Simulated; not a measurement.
# Al2O3: a Al vacancy, part 2 of 4

What does a Al vacancy do to the electrons of Al2O3 (C2/c host)? The defect is relaxed in a supercell and its densities are compared with the perfect crystal's.

DFT PBE, scalar-relativistic, plane waves, PAW.

### Step 4. The neutral defect

Contents of input.yaml:

```yaml
crystal:
  lattice:
    - [2.188552, -5.739793, -4.657857]
    - [2.188552, 5.739793, -4.657857]
    - [6.678403, 0.0, 4.657857]
  atoms:
    - { symbol: Al, position: [0.2431370416, 0.3356366273, 0.1629376897] }
    - { symbol: Al, position: [0.7451687882, 0.3354893409, 0.663796877] }
    - { symbol: Al, position: [0.2491278058, 0.8400166995, 0.6683262677] }
    - { symbol: Al, position: [0.2552899835, 0.1631779922, 0.8359935518] }
    - { symbol: Al, position: [0.7834644906, 0.6893945205, 0.8715800557] }
    - { symbol: Al, position: [0.2557359872, 0.6615489663, 0.3359138284] }
    - { symbol: Al, position: [0.7479161411, 0.1620835634, 0.330827062] }
    - { symbol: Al, position: [0.0814160894, 0.9878120032, 0.1614928996] }
    - { symbol: Al, position: [0.583017242, 0.5078186976, 0.1571623887] }
    - { symbol: Al, position: [0.0830717768, 0.4992588563, 0.6688917654] }
    - { symbol: Al, position: [0.5919984237, 0.993055586, 0.6706191984] }
    - { symbol: Al, position: [0.9194624733, 0.0089569801, 0.8369634392] }
    - { symbol: Al, position: [0.4082442375, 0.4994952707, 0.8296977609] }
    - { symbol: Al, position: [0.9210197349, 0.5051655651, 0.3418299016] }
    - { symbol: Al, position: [0.4098114456, 0.004470159, 0.3375980311] }
    - { symbol: O, position: [0.9258763197, 0.0414050459, 0.3016595264], spin: 0.46 }
    - { symbol: O, position: [0.4099585982, 0.5186152081, 0.2820617463] }
    - { symbol: O, position: [0.8994029594, 0.5205693199, 0.7853873085] }
    - { symbol: O, position: [0.4146466369, 0.0206952061, 0.7884669956] }
    - { symbol: O, position: [0.8947931626, 0.3540330556, 0.5009179435] }
    - { symbol: O, position: [0.3988772374, 0.8512031718, 0.5030583734] }
    - { symbol: O, position: [0.9299894642, 0.8589821409, -0.0042188469], spin: 0.2 }
    - { symbol: O, position: [0.3916179764, 0.3512328316, -0.0025549539] }
    - { symbol: O, position: [0.2223122853, 0.3368192036, 0.7122342177] }
    - { symbol: O, position: [0.7317960079, 0.8352242944, 0.7242569921] }
    - { symbol: O, position: [0.2327307823, 0.8380208193, 0.21821697] }
    - { symbol: O, position: [0.7259697302, 0.3474849999, 0.2137203159], spin: 0.26 }
    - { symbol: O, position: [0.0903139773, 0.9838656023, 0.7100779331] }
    - { symbol: O, position: [0.5611881926, 0.4506906623, 0.686653709], spin: 0.4 }
    - { symbol: O, position: [0.0866284882, 0.4811121216, 0.2128658342] }
    - { symbol: O, position: [0.5826782896, 1.0032095086, 0.2056761579], spin: 0.42 }
    - { symbol: O, position: [0.104114671, 0.6452419108, 0.5012713546] }
    - { symbol: O, position: [0.603372493, 0.141650709, 0.501356872], spin: 0.06 }
    - { symbol: O, position: [0.1053553745, 0.1526813664, 0.0004245462] }
    - { symbol: O, position: [0.6031655963, 0.6151755943, -0.0273651318], spin: 0.11 }
    - { symbol: O, position: [0.759763868, 0.6446899239, 0.3004167345], spin: 0.5 }
    - { symbol: O, position: [0.2637942434, 0.1622022425, 0.2895648774], spin: 0.08 }
    - { symbol: O, position: [0.7731037361, 0.1631456935, 0.7862774201] }
    - { symbol: O, position: [0.2651658531, 0.6620483344, 0.788980169] }
magnetization:
  spin_polarized: true
basis:
  ecutwfc: 420
  fft_grid_basis: typed
kpoints:
  mp_grid: { grid: [2, 2, 2] }
hamiltonian:
  xc: pbe
  pseudopotentials: { kind: paw }
scf:
  occupations: { method: gaussian, width: 0.05 }
output:
  forces: true
  stress: false
  eigenvalues: true
  bader: true
  write_density: true
  volumetric_format: npy
  populations: true
```

The run is started by

```console
$ dft run input.yaml --threads 4 --pin off --max-ram 10240MiB --backend cpu --events-out ev --progress --plain --runs-dir out
```

Log:

```text
Warning: RAYON_NUM_THREADS=4 ignored (pool sized by the plan → 4); use --threads N
Engine: dft, aarch64-unknown-linux-gnu
Pseudopotentials: kind: paw
Pseudopotential: Al, paw, valence charge 3, recommended cutoff 420 eV (normal), Al.paw
Pseudopotential: O, paw, valence charge 6, recommended cutoff 420 eV (normal), O.paw
Functional definition: PBE
  parameter kappa = 0.804
  parameter beta = 0.06672455060314922
  exchange = pbe_x(kappa = kappa, mu = beta*pi^2/3)
  correlation = pbe_c(beta = beta)
Crystal: 39 atoms, lattice volume = 474.118 Å³
Basis set: ecut = 420 eV, 9289 PW (Γ), exchange–correlation on 108×108×120 points (8 copies of the dense FFT grid, shifted against one another)
Bands: 135, of which v1, the nominal top of the filled ones, is band 95 counted from 1 (94 counted from 0)
Symmetry: 1 space group operations
Space group: P1 (ITA 1), of the structure as read, at distance tolerance 7.8e-5 Å
Magnetic group: BNS 1.1 (UNI 1), of the structure as read, at distance tolerance 7.8e-5 Å
k-points: 8
Non-local potential: Al, projectors of the file, l = 0: 2, l = 1: 2, l = 2: 1
Non-local potential: O, projectors of the file, l = 0: 2, l = 1: 2, l = 2: 1
PAW form: soft (Blöchl's): semilocal exchange-correlation on the pseudo side does not see the compensation charge
PAW one-centre angular grid: Al, 110 points (default); XC on 64 Gauss nodes
PAW one-centre angular grid: O, 110 points (default); XC on 64 Gauss nodes
Initial density: superposition of atomic densities (chi_scale 0.1, normalization cell, long waves kept (reshape's long-wave potential 0.14 eV rms))
Starting moments: Σ|m| = 2.49 μB on 9 of 39 sites
Initial wavefunctions: pseudopotential atomic-orbital guess
Functional: x = pbe(κ = 0.804, μ = 0.2195149727645171), c = pbe(β = 0.06672455060314922)
SCF iter   1: F=—  HF=-21744.370010 eV  |F-HF|=—  |Δ(HF+E_count)|=         —  Δρ=6.67e-2 (↑5.80e-2 ↓6.67e-2)  dr2=7.40e1  dr2_m=1.43e0  M=2.844 μB ∫|m|=2.995 μB  β_m=0.30  ethr=3.10e-3  ⟨swp⟩=6.0  Hψ=9255  notcnv=0  defer=258
preconditioner: auto → Resta (q_TF=auto, 2.341 Å⁻¹)  ε∞=2.9  [insulator: Δε(μ)=0.068 eV  Ē_g=16.819 eV  σ=0.050 eV  W_gap=0.66  n_scr=98 (ndim 8)  ℏωp=23.4 eV  f_vac=0.012  D(μ)=7.64/eV (n_scr^D=36)  ε∞_Penn≈2.9]
spin=Collinear: Resta preconditioning applied to the charge; magnetization (m = ρ↑ − ρ↓) channel mixes plain (no charge-response kernel on spin).
SCF iter   2: F=—  HF=-21730.628720 eV  |F-HF|=—  |Δ(HF+E_count)|=    1.37e1  Δρ=4.53e-2 (↑3.63e-2 ↓4.53e-2)  dr2=3.58e1  dr2_m=6.42e-1  M=1.000 μB ∫|m|=1.331 μB  β_m=0.30  ethr=3.10e-3  ⟨swp⟩=3.0  Hψ=4170  notcnv=0  defer=550
SCF iter   3: F=—  HF=-21728.355582 eV  |F-HF|=—  |Δ(HF+E_count)|=    2.27e0  Δρ=3.33e-2 (↑2.45e-2 ↓3.33e-2)  dr2=1.81e1  dr2_m=2.67e-1  M=2.023 μB ∫|m|=2.184 μB  β_m=0.30  ethr=3.10e-3  ⟨swp⟩=3.2  Hψ=3754  notcnv=0  defer=548
SCF iter   4: F=—  HF=-21726.333368 eV  |F-HF|=—  |Δ(HF+E_count)|=    2.02e0  Δρ=3.00e-2 (↑1.62e-2 ↓3.00e-2)  dr2=1.01e1  dr2_m=6.46e-1  M=2.822 μB ∫|m|=2.934 μB  β_m=0.30  ethr=3.10e-3  ⟨swp⟩=2.6  Hψ=3453  notcnv=0  defer=548
SCF iter   5: F=—  HF=-21725.906546 eV  |F-HF|=—  |Δ(HF+E_count)|=   4.27e-1  Δρ=3.08e-2 (↑1.29e-2 ↓3.08e-2)  dr2=9.13e0  dr2_m=7.81e-1  M=2.998 μB ∫|m|=3.113 μB  β_m=0.30  ethr=3.10e-3  ⟨swp⟩=2.2  Hψ=2439  notcnv=0  defer=547
SCF iter   6: F=—  HF=-21726.377572 eV  |F-HF|=—  |Δ(HF+E_count)|=   4.71e-1  Δρ=3.03e-2 (↑2.34e-2 ↓3.03e-2)  dr2=1.75e1  dr2_m=4.09e-1  M=1.000 μB ∫|m|=1.291 μB  β_m=0.30  ethr=3.10e-3  ⟨swp⟩=2.1  Hψ=2971  notcnv=0  defer=547
SCF iter   7: F=—  HF=-21725.573083 eV  |F-HF|=—  |Δ(HF+E_count)|=   8.04e-1  Δρ=1.43e-2 (↑6.73e-3 ↓1.43e-2)  dr2=1.69e0  dr2_m=2.74e-1  M=2.785 μB ∫|m|=2.880 μB  β_m=0.30  ethr=3.10e-3  ⟨swp⟩=2.1  Hψ=2572  notcnv=0  defer=544
SCF iter   8: F=—  HF=-21725.575078 eV  |F-HF|=—  |Δ(HF+E_count)|=   2.00e-3  Δρ=1.07e-2 (↑6.93e-3 ↓1.07e-2)  dr2=1.09e0  dr2_m=1.99e-1  M=2.998 μB ∫|m|=3.100 μB  β_m=0.30  ethr=8.95e-4  ⟨swp⟩=1.5  Hψ=1632  notcnv=0  defer=544
SCF iter   9: F=—  HF=-21725.557856 eV  |F-HF|=—  |Δ(HF+E_count)|=   1.72e-2  Δρ=5.83e-3 (↑5.79e-3 ↓5.83e-3)  dr2=7.46e-2  dr2_m=1.29e-1  M=2.999 μB ∫|m|=3.121 μB  β_m=0.30  ethr=5.79e-4  ⟨swp⟩=2.0  Hψ=1725  notcnv=0  defer=544
SCF iter  10: F=—  HF=-21725.620994 eV  |F-HF|=—  |Δ(HF+E_count)|=   6.31e-2  Δρ=9.70e-3 (↑4.17e-3 ↓9.70e-3)  dr2=2.41e-1  dr2_m=1.98e-1  M=3.000 μB ∫|m|=3.154 μB  β_m=0.30  ethr=3.95e-5  ⟨swp⟩=2.1  Hψ=3226  notcnv=0  defer=548
[... 5 lines left out ...]
spin-set hold released at iteration 14 (site moments contracting): the magnetisation degrees of freedom join the quasi-Newton model from the next iteration; the mixer history was flushed
[... 2 lines left out ...]
SCF iter  17: F=—  HF=-21725.688875 eV  |F-HF|=—  |Δ(HF+E_count)|=   2.33e-3  Δρ=1.29e-3 (↑8.95e-4 ↓1.29e-3)  dr2=2.04e-3  dr2_m=4.85e-3  M=3.000 μB ∫|m|=3.193 μB  β_m=0.08  ethr=3.20e-6  ⟨swp⟩=2.1  Hψ=2765  notcnv=0  defer=552
SCF iter  18: F=—  HF=-21725.690893 eV  |F-HF|=—  |Δ(HF+E_count)|=   2.02e-3  Δρ=7.32e-4 (↑5.24e-4 ↓7.32e-4)  dr2=5.50e-4  dr2_m=1.58e-3  M=3.000 μB ∫|m|=3.198 μB  β_m=0.23  ethr=1.08e-6  ⟨swp⟩=2.0  Hψ=2959  notcnv=0  defer=552
SCF iter  19: F=—  HF=-21725.691968 eV  |F-HF|=—  |Δ(HF+E_count)|=   1.07e-3  Δρ=2.85e-4 (↑9.59e-5 ↓2.85e-4)  dr2=5.34e-4  dr2_m=9.97e-5  M=3.000 μB ∫|m|=3.207 μB  β_m=0.44  ethr=2.91e-7  ⟨swp⟩=2.6  Hψ=3192  notcnv=0  defer=552
SCF iter  20: F=—  HF=-21725.691954 eV  |F-HF|=—  |Δ(HF+E_count)|=   1.30e-5  Δρ=7.95e-5 (↑3.38e-5 ↓7.95e-5)  dr2=4.39e-5  dr2_m=8.26e-6  M=3.000 μB ∫|m|=3.207 μB  β_m=0.44  ethr=2.82e-7  ⟨swp⟩=1.0  Hψ=1662  notcnv=0  defer=552
SCF iter  21: F=—  HF=-21725.692467 eV  |F-HF|=—  |Δ(HF+E_count)|=   5.13e-4  Δρ=3.66e-5 (↑1.70e-5 ↓3.66e-5)  dr2=1.15e-5  dr2_m=1.07e-6  M=3.000 μB ∫|m|=3.207 μB  β_m=0.43  ethr=2.32e-8  ⟨swp⟩=2.3  Hψ=3209  notcnv=0  defer=554
SCF iter  22: F=—  HF=-21725.692467 eV  |F-HF|=—  |Δ(HF+E_count)|=   2.80e-7  Δρ=1.42e-5 (↑9.72e-6 ↓1.42e-5)  dr2=1.41e-6  dr2_m=2.58e-7  M=3.000 μB ∫|m|=3.207 μB  β_m=0.61  ethr=6.07e-9  ⟨swp⟩=2.1  Hψ=2233  notcnv=0  defer=554
SCF iter  23: F=—  HF=-21725.692468 eV  |F-HF|=—  |Δ(HF+E_count)|=   7.68e-7  Δρ=1.48e-5 (↑3.89e-6 ↓1.48e-5)  dr2=1.74e-6  dr2_m=2.32e-7  M=3.000 μB ∫|m|=3.207 μB  β_m=0.61  ethr=7.47e-10  ⟨swp⟩=2.0  Hψ=2824  notcnv=0  defer=554
SCF iter  24: F=—  HF=-21725.692468 eV  |F-HF|=—  |Δ(HF+E_count)|=   7.37e-8  Δρ=4.68e-6 (↑1.44e-6 ↓4.68e-6)  dr2=1.89e-7  dr2_m=2.07e-8  M=3.000 μB ∫|m|=3.207 μB  β_m=0.56  ethr=7.47e-10  ⟨swp⟩=2.0  Hψ=2106  notcnv=0  defer=554
SCF iter  25: F=—  HF=-21725.692468 eV  |F-HF|=—  |Δ(HF+E_count)|=   1.36e-8  Δρ=3.53e-6 (↑9.66e-7 ↓3.53e-6)  dr2=8.67e-8  dr2_m=1.23e-8  M=3.000 μB ∫|m|=3.207 μB  β_m=0.48  ethr=5.29e-11  ⟨swp⟩=16.4  Hψ=13164  notcnv=0
SCF iter  26: F=-21725.692468 eV  HF=-21725.692468 eV  |F-HF|=1.00e-8  |Δ(HF+E_count)|=   2.30e-9  Δρ=1.68e-6 (↑4.15e-7 ↓1.68e-6)  dr2=1.73e-8  dr2_m=3.19e-9  M=3.000 μB ∫|m|=3.207 μB  ethr=4.59e-11  ⟨swp⟩=3.0  Hψ=4012  notcnv=0
SCF 1 converged in 26 iterations: F = -21725.692468 eV  dr2 = 1.73e-8
SCF converged after 26 iterations
Magnetization: 3.0000 μB (96.0000 up, 93.0000 down)
Absolute magnetization: 3.2094 μB (∫|ρ↑−ρ↓|, with the PAW one-centre terms)
Spin contamination: 0.0093 ħ² per cell (⟨S²⟩ above its minimum at these occupations)
Per-site moments (μB) at R_I (Å): [(-3.3080040475074696e-6, 0.7356747818021963), (-0.001388351448704736, 0.7284792094454161), (-1.196458306188792e-5, 0.7319155466187195), (-5.322236249408831e-5, 0.734457085383203), (-0.0007434247632446387, 0.7295120494784918), (-3.3816399758033814e-5, 0.7273160346317269), (-0.0024142640647854935, 0.7268882021354682), (-0.0018051340968626324, 0.7378016412487335), (-0.0005731006584094217, 0.7300372511147417), (0.0001354041751393364, 0.7322786631220733), (-0.00012706092014053334, 0.729953798006289), (3.165857969823304e-5, 0.7325175078985137), (-0.0016444697681779778, 0.73740024092895), (-0.0002999968408699177, 0.7235727248341843), (0.0002587753400864108, 0.7383873042153076), (0.45857590648967783, 0.7268882021354682), (0.012342537336895712, 0.7278460110411393), (0.039765531429952504, 0.734852993280025), (0.007167798217257941, 0.7319513637301422), (0.01952388320432569, 0.763352503804752), (0.002857143835511109, 0.7723684079232727), (0.03500604560647557, 0.7298929170549826), (0.0039025442356970547, 0.7711625547530672), (0.03901885451075752, 0.7322786631220733), (0.01231964621596124, 0.729953798006289), (0.005062650130327451, 0.7273160346317269), (0.25700600430273024, 0.7452877065069572), (0.006677534562279382, 0.7319155466187195), (0.3999867747604987, 0.7299161049204027), (0.002742009900572636, 0.7235727248341843), (0.41545493921240473, 0.743374443243463), (0.0013687237726047726, 0.7730698472844566), (0.06157999265362326, 0.7777143531639674), (0.0030800115912223334, 0.7704210727404587), (0.11173125495248694, 0.7295120494784918), (0.5002673333782931, 0.7255756900826653), (0.07976329287813426, 0.7374688411481815), (0.005378274864515904, 0.7284792094454161), (0.003118575356222194, 0.7351571784335597)]
Free energy (F): -21725.692468 eV
Harris-Foulkes:  -21725.692468 eV  (|F-HF|=1.00e-8)
Internal energy: -21725.688553 eV  (E = F + TS)
E sigma→0 (E₀):  -21725.690510 eV
Entropy (-TS):   -0.003915 eV (-0.100 meV/atom)
Fermi energy:    3.311315 eV
--- Per-component energies (eV) ---
  E_band       = -576.776280
  E_kinetic    = 4648.229382
  E_local      = -11157.900679  (includes V_loc(G=0)·N_el)
  E_nonlocal   = 1295.940223
  E_hartree    = 4143.877294
  E_xc         = -2390.634924
  E_vxc        = -2724.719224  (∫ρ·V_xc dr)
  E_paw        = -10816.988611  (= ΣΔE_a)
  E_vpaw       = -926.139995  (= ΣTr[D̂ρ^β])
  E_aug_tail   = 0.059844  (compensation charges beyond the density's cutoff)
  E_ewald      = -7448.271083
  E_smearing   = -0.003915  (= −TS)
  E_closure    = -0.000000  (closes the sum)
  Σ components = -21725.692468   (vs F -21725.692468, Δ=0.00e0)
--- Forces (eV/Å), atoms counted from 1 ---
  atom   1  Al     0.00147309     0.00183625     0.01056134
  atom   2  Al     0.00776626    -0.00757234    -0.02129905
  atom   3  Al    -0.00578589    -0.00227186    -0.00820026
  atom   4  Al    -0.00257412    -0.00098181     0.00825857
  atom   5  Al     0.01281569     0.00062798    -0.00585442
  atom   6  Al    -0.00156358     0.00774952     0.00935108
  atom   7  Al    -0.00472868     0.01089226     0.00102898
  atom   8  Al    -0.00504220    -0.00955656     0.00361341
  atom   9  Al     0.02969082    -0.01337945    -0.01336040
  atom  10  Al     0.00721180     0.00263976    -0.01406165
  atom  11  Al    -0.01024866     0.02259807     0.00581635
  atom  12  Al     0.00215684     0.00835598     0.00003576
  atom  13  Al     0.00062752     0.00287095    -0.00691511
  atom  14  Al    -0.00459880     0.00272939    -0.00178671
  atom  15  Al    -0.00572357    -0.01216751    -0.00885551
  atom  16  O      0.00697090    -0.01032925    -0.01730020
  atom  17  O      0.00000678    -0.00906475     0.00067814
  atom  18  O      0.00174422     0.01417327     0.00199652
  atom  19  O     -0.00062070    -0.00029367     0.00005533
  atom  20  O      0.00138825     0.00324105     0.00983267
  atom  21  O     -0.00228496    -0.00042333     0.01030924
  atom  22  O     -0.01795660     0.00518657     0.00958178
  atom  23  O      0.00250593     0.00250240     0.01112552
  atom  24  O     -0.00414861     0.00651197    -0.00590380
  atom  25  O      0.01393848    -0.01776123     0.00462048
  atom  26  O      0.00026115    -0.00087712    -0.00873221
  atom  27  O     -0.00930048     0.00771748    -0.00297307
  atom  28  O     -0.00419791    -0.01117615     0.00729170
  atom  29  O     -0.00232002     0.00541304     0.01468421
  atom  30  O      0.00413892    -0.01675957    -0.01003235
  atom  31  O      0.00302064     0.00530531     0.01813351
  atom  32  O      0.00674124     0.00437625    -0.00432897
  atom  33  O     -0.01032224     0.00200885     0.00215688
  atom  34  O      0.00569909     0.00588396     0.00287199
  atom  35  O     -0.00902249    -0.00923824    -0.01125666
  atom  36  O     -0.00943580     0.01479648     0.00378140
  atom  37  O     -0.00447073     0.00347072    -0.00556388
  atom  38  O      0.00777636    -0.01330667     0.01178802
  atom  39  O     -0.00157940    -0.00571625    -0.00114716
  max |Σ_I F_I| component: 1.18e-5 eV/Å
--- Band table (eV; the first three rows and the last of 16) ---
[... 4 lines left out ...]
--- Löwdin populations: 39 sites ---
  site symbol       q [e]    m [muB]
     0     Al      1.6391    -0.0022
     1     Al      1.6399    -0.0139
     2     Al      1.6371    -0.0006
     3     Al      1.6397    -0.0013
     4     Al      1.5925    -0.0088
     5     Al      1.6343    -0.0009
     6     Al      1.6426    -0.0301
     7     Al      1.6290    -0.0143
     8     Al      1.6216    -0.0179
     9     Al      1.6342    -0.0017
    10     Al      1.6285    -0.0019
    11     Al      1.6340    -0.0015
    12     Al      1.6352    -0.0140
    13     Al      1.6465    -0.0201
    14     Al      1.6458    -0.0078
    15      O      6.5941     0.5927
    16      O      6.8454     0.0155
    17      O      6.8281     0.0485
    18      O      6.8440     0.0087
    19      O      6.8102     0.0218
    20      O      6.8060     0.0032
    21      O      6.8311     0.0430
    22      O      6.8169     0.0044
    23      O      6.8287     0.0481
    24      O      6.8488     0.0153
    25      O      6.8514     0.0065
    26      O      6.7177     0.3094
    27      O      6.8471     0.0084
    28      O      6.6265     0.5173
    29      O      6.8512     0.0036
    30      O      6.6354     0.5328
    31      O      6.8108     0.0014
    32      O      6.7867     0.0697
    33      O      6.8144     0.0036
    34      O      6.7870     0.1371
    35      O      6.5748     0.6499
    36      O      6.8105     0.0978
    37      O      6.8494     0.0066
    38      O      6.8442     0.0040
  spilling = 0.008676 (of n_electrons = 189.000000)
--- Bader charges: 39 sites ---
  site symbol  charge [e]  shift [e]    m [muB]
     0     Al      2.5393     0.0019     0.0000
     1     Al      2.5393     0.0021    -0.0026
     2     Al      2.5348     0.0020     0.0000
     3     Al      2.5372     0.0019    -0.0001
     4     Al      2.5378     0.0022    -0.0018
     5     Al      2.5360     0.0021    -0.0001
     6     Al      2.5330     0.0021    -0.0050
     7     Al      2.5447     0.0019    -0.0031
     8     Al      2.5431     0.0021    -0.0019
     9     Al      2.5349     0.0019     0.0002
    10     Al      2.5372     0.0020    -0.0002
    11     Al      2.5352     0.0021     0.0000
    12     Al      2.5392     0.0020    -0.0030
    13     Al      2.5310     0.0022    -0.0018
    14     Al      2.5275     0.0020     0.0002
    15      O     -1.2024     0.0012     0.5710
    16      O     -1.6686     0.0016     0.0139
    17      O     -1.6547     0.0012     0.0466
    18      O     -1.6741     0.0015     0.0082
    19      O     -1.6924     0.0010     0.0207
    20      O     -1.7034     0.0009     0.0027
    21      O     -1.6543     0.0015     0.0415
    22      O     -1.7026     0.0010     0.0037
    23      O     -1.6468     0.0015     0.0468
    24      O     -1.6696     0.0015     0.0140
    25      O     -1.6775     0.0015     0.0054
    26      O     -1.4573     0.0011     0.2974
    27      O     -1.6771     0.0015     0.0077
    28      O     -1.2666     0.0012     0.4931
    29      O     -1.6795     0.0015     0.0025
    30      O     -1.2385     0.0010     0.5186
    31      O     -1.7104     0.0010     0.0010
    32      O     -1.6621     0.0010     0.0654
    33      O     -1.7068     0.0009     0.0027
    34      O     -1.5892     0.0014     0.1307
    35      O     -1.1504     0.0011     0.6220
    36      O     -1.6112     0.0013     0.0948
    37      O     -1.6774     0.0016     0.0059
    38      O     -1.6776     0.0014     0.0033
  estimated error of the sums over rays = 5.3e-4 e
```

Wall time 2.6 min (4 threads of Arm Neoverse V1, shared host); peak memory 2 GiB.

Spin density, up less down.

Spin density, up less down in a lattice plane of the grid's cell (edges 7.71 and 8.14 Å, at 0.840 of the third edge), which holds Al and O.

Ten even steps from ' ' (-1.11 × 10⁻³ e/Å³) to '@' (58.15 × 10⁻³ e/Å³):
```
::                                      ++@@
..                                      ..::
                                            
                                            
                              ..::::        
                              ..::::        
                                            
                                            
                                            
                                            
                                            
                                            
                                  ....      
                                ......      
        ..  ..          ......              
        ....::          ......              
                                            
                                            
                                      ::**::
::                                  ..==##++
```
Columns run along the first of these edges and rows up along the second, over one cell in 22 and 20 even steps from the bottom left corner. Atoms in the plane (fractional): Al at (0.25, 0.67), O at (0.40, 0.50), O at (0.93, 1.00), O at (0.73, 0.72), O at (0.23, 0.22).

How large is the moment, and where does it sit?

The supercell carries 3.0 μB.
The unpaired spin is localised: about 60 % lies on the atoms within 3.2 Å of the site, which are 25 % of all atoms; mostly on three O atoms 2.0 Å from the site (55 % together), one O atom 4.6 Å from the site (15 %) and one O atom 3.8 Å from the site (10 %).

Density of the defect cell less that of the perfect one in a lattice plane of the grid's cell (edges 7.71 and 8.14 Å, at 0.840 of the third edge), which holds Al and O.

Values in e/Å³, 12 rows by 12 columns:
```
 0.31  0.04  0.00  0.00  0.00  0.00  0.00 -0.01 -0.01 -0.03 -0.32  0.56
 0.03  0.00  0.00  0.00  0.00  0.00  0.00  0.01  0.07  0.22  0.07  0.05
-0.01 -0.02  0.00  0.00 -0.01  0.00  0.00  0.01  0.34  0.82  0.07  0.00
-0.01 -0.01  0.01  0.00  0.00  0.01  0.01 -0.02 -0.44 -1.03 -0.07 -0.01
 0.00  0.00  0.00  0.00  0.03  0.21  0.05 -0.01 -0.06 -0.07 -0.01  0.00
 0.00  0.00  0.00 -0.02 -0.19  0.21  0.06  0.00  0.00  0.00  0.00  0.00
 0.00  0.00  0.00 -0.01 -0.11 -0.09  0.00  0.00  0.00 -0.01 -0.01 -0.01
-0.01  0.00  0.02  0.08  0.02  0.00 -0.01 -0.03 -0.04 -0.07 -0.07 -0.03
-0.01  0.00  0.08  0.44  0.06  0.00 -0.04 -0.14 -0.14 -0.10 -0.15 -0.07
 0.00 -0.01 -0.24 -0.40 -0.02 -0.01 -0.05 -0.19 -0.12 -0.04 -0.11 -0.08
 0.24  0.03 -0.03 -0.03  0.00  0.00 -0.02 -0.07 -0.11 -0.13 -0.54 -0.38
 1.53  0.07  0.00  0.00  0.00  0.00 -0.01 -0.03 -0.06 -0.17 -2.24  0.15
```
Columns run along the first of these edges and rows up along the second, over one cell in 12 and 12 even steps from the bottom left corner. Atoms in the plane (fractional): Al at (0.25, 0.67), O at (0.40, 0.50), O at (0.93, 1.00), O at (0.73, 0.72), O at (0.23, 0.22).

(Part 2 of 4 ends here.)
